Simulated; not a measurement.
# C₂H₆OSi: single points with varied inputs

Aim: run C₂H₆OSi under a spread of inputs, and see what each costs and gives.

The runs use an electronic-structure code, Gaussian basis; the settings change from run to run.

## Step 1: The relaxed structure

An earlier PBE0-D4 in a triple-zeta def2 set relaxation fixed the geometry.

SMILES `OC1C[SiH2]1`, 10 atoms, charge 0, spin multiplicity 1.

Atoms are counted from 1 here; the program's logs count them from 0.

Bond lengths: O1–C2 1.398 Å, O1–H5 0.963 Å, C2–C3 1.539 Å, C2–Si4 1.857 Å, C2–H6 1.092 Å, C3–Si4 1.856 Å, C3–H7 1.085 Å, C3–H8 1.087 Å, Si4–H9 1.478 Å, Si4–H10 1.476 Å. Angles: C2–O1–H5 108.0°, O1–C2–C3 117.9°, O1–C2–Si4 120.1°, O1–C2–H6 114.4°, C3–C2–Si4 65.5°, C3–C2–H6 113.5°, Si4–C2–H6 116.5°, C2–C3–Si4 65.5°, C2–C3–H7 117.6°, C2–C3–H8 114.2°, Si4–C3–H7 122.9°, Si4–C3–H8 114.8°, H7–C3–H8 113.4°, C2–Si4–C3 49.0°, C2–Si4–H9 119.3°, C2–Si4–H10 119.1°, C3–Si4–H9 120.3°, C3–Si4–H10 117.5° and more.

## Step 2: PBE0-DH/pcseg-2

Options: coordinates scaled by 1.05, density fitting with cc-pVTZ-jkfit.

The input, in.yaml:

```yaml
crystal:
  periodic: [false, false, false]
  atoms:
    - {symbol: O, position_ang: [-0.797215, 1.111468, -1.338968]}
    - {symbol: C, position_ang: [-0.610930, 0.478589, -0.027948]}
    - {symbol: C, position_ang: [-0.065676, -1.041786, 0.007963]}
    - {symbol: Si, position_ang: [1.179813, 0.278565, 0.716097]}
    - {symbol: H, position_ang: [-1.544724, 0.625974, -1.816265]}
    - {symbol: H, position_ang: [-1.456972, 0.678370, 0.719600]}
    - {symbol: H, position_ang: [-0.619981, -1.786526, 0.668720]}
    - {symbol: H, position_ang: [0.212787, -1.463168, -1.015800]}
    - {symbol: H, position_ang: [1.385525, 0.417784, 2.248490]}
    - {symbol: H, position_ang: [2.404731, 0.647180, -0.158844]}
basis:
  gaussian: {orbitals: pcseg-2, fitting: {mean_field: cc-pVTZ-jkfit}}
hamiltonian: {xc: {name: PBE0-DH}}
output: {forces: true}
```

The run is started by

```sh
> dft run in.yaml --threads 2 --pin off --events-out ev --progress --plain --max-ram 4352MiB
```

The program printed, shortened:

```text
Functional definition: PBE0-DH
  name "PBE0-DH"
  cite "Brémond & Adamo, J. Chem. Phys. 135, 024106 (2011) doi:10.1063/1.3604569"
  cite "Perdew, Burke & Ernzerhof, Phys. Rev. Lett. 77, 3865 (1996) doi:10.1103/PhysRevLett.77.3865"
[...]
538 factors; integrals over basis functions are off by at most 8.3e-1 eV
[...]
mean field -12084.52500149 eV, -444.0981026193 hartree, gradient 4.1e-6 eV, S^2 0.000000; 0 other end points of the search recorded, 0 dependent functions left out
8 core orbitals not correlated: weight in the atoms' cores, before any rotation towards them, 1.000 or more for the frozen orbitals, at most 0.000 for the correlated occupied ones
reference -12084.52502856 eV, -444.0981036144 hartree; 12, 12 occupied and 188, 188 virtual orbitals, 538 factors
second order -23.50050101 eV of doubles, -0.00000000 eV of singles
[...]
Total energy: -12087.46259119 eV, -444.2060570497 hartree
Atom 0 at    -0.797215     1.111468    -1.338968 Å, force    -1.341385    -2.068999     0.949569 eV/Å
Atom 1 at    -0.610930     0.478589    -0.027948 Å, force     0.219326    -0.451644    -0.231306 eV/Å
Atom 2 at    -0.065676    -1.041786     0.007963 Å, force    -0.032961     0.658295    -0.136233 eV/Å
Atom 3 at     1.179813     0.278565     0.716097 Å, force    -1.126654    -0.390892    -0.662778 eV/Å
Atom 4 at    -1.544724     0.625974    -1.816265 Å, force     1.795579     1.050446     1.320685 eV/Å
Atom 5 at    -1.456972     0.678370     0.719600 Å, force     1.302657    -0.298734    -1.270546 eV/Å
Atom 6 at    -0.619981    -1.786526     0.668720 Å, force     0.839416     1.216371    -1.015057 eV/Å
Atom 7 at     0.212787    -1.463168    -1.015800 Å, force    -0.433755     0.702713     1.586622 eV/Å
Atom 8 at     1.385525     0.417784     2.248490 Å, force    -0.183847    -0.101628    -1.299156 eV/Å
Atom 9 at     2.404731     0.647180    -0.158844 Å, force    -1.038376    -0.315927     0.758200 eV/Å
Dipole moment:    -0.118835    -0.274261     0.126896 e Å
```

Run time: 5 s. Hardware: 2 threads of Intel Xeon 6975P-C, shared host; peak memory 0.54 GiB.

Largest force 2.642 eV/Å, dipole 1.56 D.

## Step 3: r2SCAN50/aug-pcseg-2

Options: density fitting with cc-pVTZ-jkfit.

The input, in.yaml:

```yaml
crystal:
  periodic: [false, false, false]
  atoms:
    - {symbol: O, position_ang: [-0.759252, 1.058541, -1.275207]}
    - {symbol: C, position_ang: [-0.581838, 0.455799, -0.026617]}
    - {symbol: C, position_ang: [-0.062548, -0.992177, 0.007584]}
    - {symbol: Si, position_ang: [1.123631, 0.265300, 0.681997]}
    - {symbol: H, position_ang: [-1.471166, 0.596165, -1.729776]}
    - {symbol: H, position_ang: [-1.387592, 0.646067, 0.685333]}
    - {symbol: H, position_ang: [-0.590458, -1.701453, 0.636876]}
    - {symbol: H, position_ang: [0.202654, -1.393493, -0.967428]}
    - {symbol: H, position_ang: [1.319548, 0.397889, 2.141419]}
    - {symbol: H, position_ang: [2.290220, 0.616362, -0.151280]}
basis:
  gaussian: {orbitals: aug-pcseg-2, fitting: {mean_field: cc-pVTZ-jkfit}}
hamiltonian: {xc: {name: r2SCAN50}}
```

Launched as before.

The program printed, shortened:

```text
Functional definition: r2SCAN50
  name "r2SCAN50"
  cite "Bursch, Neugebauer, Ehlert & Grimme, J. Chem. Phys. 156, 134105 (2022) doi:10.1063/5.0086040"
  cite "Furness, Kaplan, Ning, Perdew & Sun, J. Phys. Chem. Lett. 11, 8208 (2020) doi:10.1021/acs.jpclett.0c02405"
  cite "Furness, Kaplan, Ning, Perdew & Sun, J. Phys. Chem. Lett. 11, 9248 (2020) doi:10.1021/acs.jpclett.0c03077"
  parent r2scan
[...]
538 factors; integrals over basis functions are off by at most 8.2e-1 eV
[...]
mean field -12092.57681965 eV, -444.3940014790 hartree, gradient 2.4e-5 eV, S^2 0.000000; 0 other end points of the search recorded, 0 dependent functions left out
reference -12092.57683197 eV, -444.3940019320 hartree; 20, 20 occupied and 306, 306 virtual orbitals, 538 factors
Total energy: -12092.57683197 eV, -444.3940019320 hartree
```

It took 4.5 s on 2 threads of Intel Xeon 6975P-C, shared host; peak memory 0.56 GiB.

## Step 4: wB97M-V/cc-pVTZ

Set apart from the defaults: the search for lower states set to full.

in.yaml, as its differences from that of step 3:

```diff
@@ -14,3 +14,4 @@
 basis:
-  gaussian: {orbitals: aug-pcseg-2, fitting: {mean_field: cc-pVTZ-jkfit}}
-hamiltonian: {xc: {name: r2SCAN50}}
+  gaussian: {orbitals: cc-pVTZ}
+hamiltonian: {xc: {name: wB97M-V}}
+scf: {lower_state_search: full}
```

Same command.

The program printed, shortened:

```text
Functional definition: wB97M-V
  name "wB97M-V"
  cite "Mardirossian & Head-Gordon, J. Chem. Phys. 144, 214110 (2016) doi:10.1063/1.4952647"
  cite "Becke, J. Chem. Phys. 107, 8554 (1997) doi:10.1063/1.475007"
  cite "Vydrov & Van Voorhis, J. Chem. Phys. 133, 244103 (2010) doi:10.1063/1.3521275"
  # Of w^i u^j: cxij and so on, Table III.
[...]
  gx(w, u) = 1 - cx + cx01*u + cx10*w
  gss(w, u) = css00 + css04*u^4 + css10*w + css20*w^2 + css43*w^4*u^3
  gos(w, u) = cos00 + cos10*w + (cos20 + cos21*u)*w^2 + (cos60 + cos61*u)*w^6
[...]
      + integral(e_c_pw_mod_opposite_spin*gos(b97_w_opposite, b97_u_opposite)) + vv10(b, c)
1139 factors; their error is unknown
283 factors; integrals over basis functions are off by at most 1.1e-5 eV
[...]
mean field -12094.25423836 eV, -444.4556454796 hartree, gradient 2.9e-5 eV, S^2 0.000000; 0 other end points of the search recorded, 0 dependent functions left out
reference -12094.25428598 eV, -444.4556472297 hartree; 20, 20 occupied and 188, 188 virtual orbitals, 1139 factors
Total energy: -12094.25428598 eV, -444.4556472297 hartree
```

Wall time 4.5 s (2 threads of Intel Xeon 6975P-C, shared host).

## Step 5: RPBE/6-31++G**

This run has multiplicity 3, D4 dispersion.

in.yaml, as its differences from that of step 4:

```diff
@@ -14,4 +14,5 @@
 basis:
-  gaussian: {orbitals: cc-pVTZ}
-hamiltonian: {xc: {name: wB97M-V}}
-scf: {lower_state_search: full}
+  gaussian: {orbitals: "6-31++G**"}
+magnetization: {spin_polarized: true, initial_magnetization: 2}
+hamiltonian: {xc: {name: RPBE}, dispersion: d4}
+output: {forces: true}
```

The command is unchanged.

The program printed, shortened:

```text
Functional definition: RPBE
  name "RPBE"
  cite "Hammer, Hansen & Nørskov, Phys. Rev. B 59, 7413 (1999) doi:10.1103/PhysRevB.59.7413"
  cite "Perdew, Burke & Ernzerhof, Phys. Rev. Lett. 77, 3865 (1996) doi:10.1103/PhysRevLett.77.3865"
[...]
1147 factors; their error is unknown
[...]
mean field -12089.40815417 eV, -444.2775551706 hartree, gradient 1.0e-5 eV, S^2 2.005557; 8 other end points of the search recorded, 0 dependent functions left out
[...]
reference -12089.40822336 eV, -444.2775577133 hartree; 21, 19 occupied and 95, 97 virtual orbitals, 1147 factors
Total energy: -12090.10503909 eV, -444.3031652192 hartree
Atom 0 at    -0.759252     1.058541    -1.275207 Å, force     0.723099     0.929242     1.149982 eV/Å
Atom 1 at    -0.581838     0.455799    -0.026617 Å, force    -2.583685    -2.130532    -2.489600 eV/Å
Atom 2 at    -0.062548    -0.992177     0.007584 Å, force    -3.203600     0.191523    -1.574157 eV/Å
Atom 3 at     1.123631     0.265300     0.681997 Å, force     5.283460     1.590716     2.728329 eV/Å
Atom 4 at    -1.471166     0.596165    -1.729776 Å, force    -0.638803    -0.830894    -0.911207 eV/Å
Atom 5 at    -1.387592     0.646067     0.685333 Å, force     0.143182     0.592727     0.735259 eV/Å
Atom 6 at    -0.590458    -1.701453     0.636876 Å, force     0.021001    -0.308659     0.779679 eV/Å
Atom 7 at     0.202654    -1.393493    -0.967428 Å, force     0.490489    -0.043363    -0.306865 eV/Å
Atom 8 at     1.319548     0.397889     2.141419 Å, force    -0.146664    -0.147880     0.118588 eV/Å
Atom 9 at     2.290220     0.616362    -0.151280 Å, force    -0.088478     0.157121    -0.230008 eV/Å
Dipole moment:    -0.599628    -0.196009    -0.069314 e Å
```

It took 4.5 s on 2 threads of Intel Xeon 6975P-C, shared host.

Largest force 6.155 eV/Å, dipole 3.05 D, ⟨S²⟩ 2.006.

## Step 6: HSE06/def2-SVP

Set apart from the defaults: D3(BJ) dispersion.

in.yaml, as its differences from that of step 5:

```diff
@@ -14,5 +14,3 @@
 basis:
-  gaussian: {orbitals: "6-31++G**"}
-magnetization: {spin_polarized: true, initial_magnetization: 2}
-hamiltonian: {xc: {name: RPBE}, dispersion: d4}
-output: {forces: true}
+  gaussian: {orbitals: def2-SVP}
+hamiltonian: {xc: {name: HSE06}, dispersion: d3bj}
```

Launched as before.

The program printed, shortened:

```text
Functional definition: HSE06
  name "HSE06"
  cite "Heyd, Scuseria & Ernzerhof, J. Chem. Phys. 118, 8207 (2003) doi:10.1063/1.1564060"
  cite "Krukau, Vydrov, Izmaylov & Scuseria, J. Chem. Phys. 125, 224106 (2006) doi:10.1063/1.2404663"
  cite "Heyd & Scuseria, J. Chem. Phys. 120, 7274 (2004) doi:10.1063/1.1668634"
  cite "Ernzerhof & Perdew, J. Chem. Phys. 109, 3313 (1998) doi:10.1063/1.476928"
  cite "Perdew, Burke & Ernzerhof, Phys. Rev. Lett. 77, 3865 (1996) doi:10.1103/PhysRevLett.77.3865"
  parent pbe
[...]
  # The whole range is PBE's own exchange, as in plane waves. The composition of these papers is wPBEh.
[...]
1003 factors; their error is unknown
90 factors; integrals over basis functions are off by at most 3.8e-7 eV
[...]
mean field -12080.66045470 eV, -443.9560831444 hartree, gradient 6.1e-5 eV, S^2 0.000000; 0 other end points of the search recorded, 0 dependent functions left out
reference -12080.66048757 eV, -443.9560843525 hartree; 20, 20 occupied and 70, 70 virtual orbitals, 1003 factors
Total energy: -12080.78101921 eV, -443.9605138086 hartree
```

Wall time 0.75 s (2 threads of Intel Xeon 6975P-C, shared host).

[end of part 1 of 2]
